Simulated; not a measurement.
TiNbB2:

```
Nb Ti B
1.0
     3.10046    0.00000    0.00000
     0.00000    1.64839    4.33210
     0.00000   -1.64839    4.33210
Nb Ti B
1 1 2
Direct
  0.50000 0.85360 0.85360
  0.00000 0.14451 0.14451
  0.00000 0.44347 0.44347
  0.50000 0.55841 0.55841
```

The cell comes from a database or a generator and needn't be the stable form of this composition.

Base run:

| Property | Result |
| --- | --- |
| Program | unnamed code |
| Functional | LDA |
| Potentials or basis | all-electron LAPW, scalar-relativistic |
| Cutoff | 253 eV |
| Density cutoff | 1011 eV |
| Basis error allowed | 0.002 eV/atom |
| k mesh | 9 × 9 × 9 |
| Occupations | fermi-dirac, width 0.05 eV |
| Spin | no spin polarisation |

Its results: pressure -10.9 GPa; largest force 0.188 eV/Å.

**Question.** The run is repeated on the same cell with these changes: functional from LDA to PBEsol. What comes out?

**Answer.** Pressure -6.0 GPa; largest force 0.154 eV/Å.

PBEsol binds less tightly than LDA, so the same cell stands under more pressure.

Not every run made on this cell is shown here.

Wall times with 4 atoms in the input: PBEsol band structure, 39 s; LDA band structure, 41 s. They ran on 2 threads of Arm Neoverse V2. The times give a sense of scale, and aren't a controlled comparison. The hosts were shared with other jobs. The program was a development build.
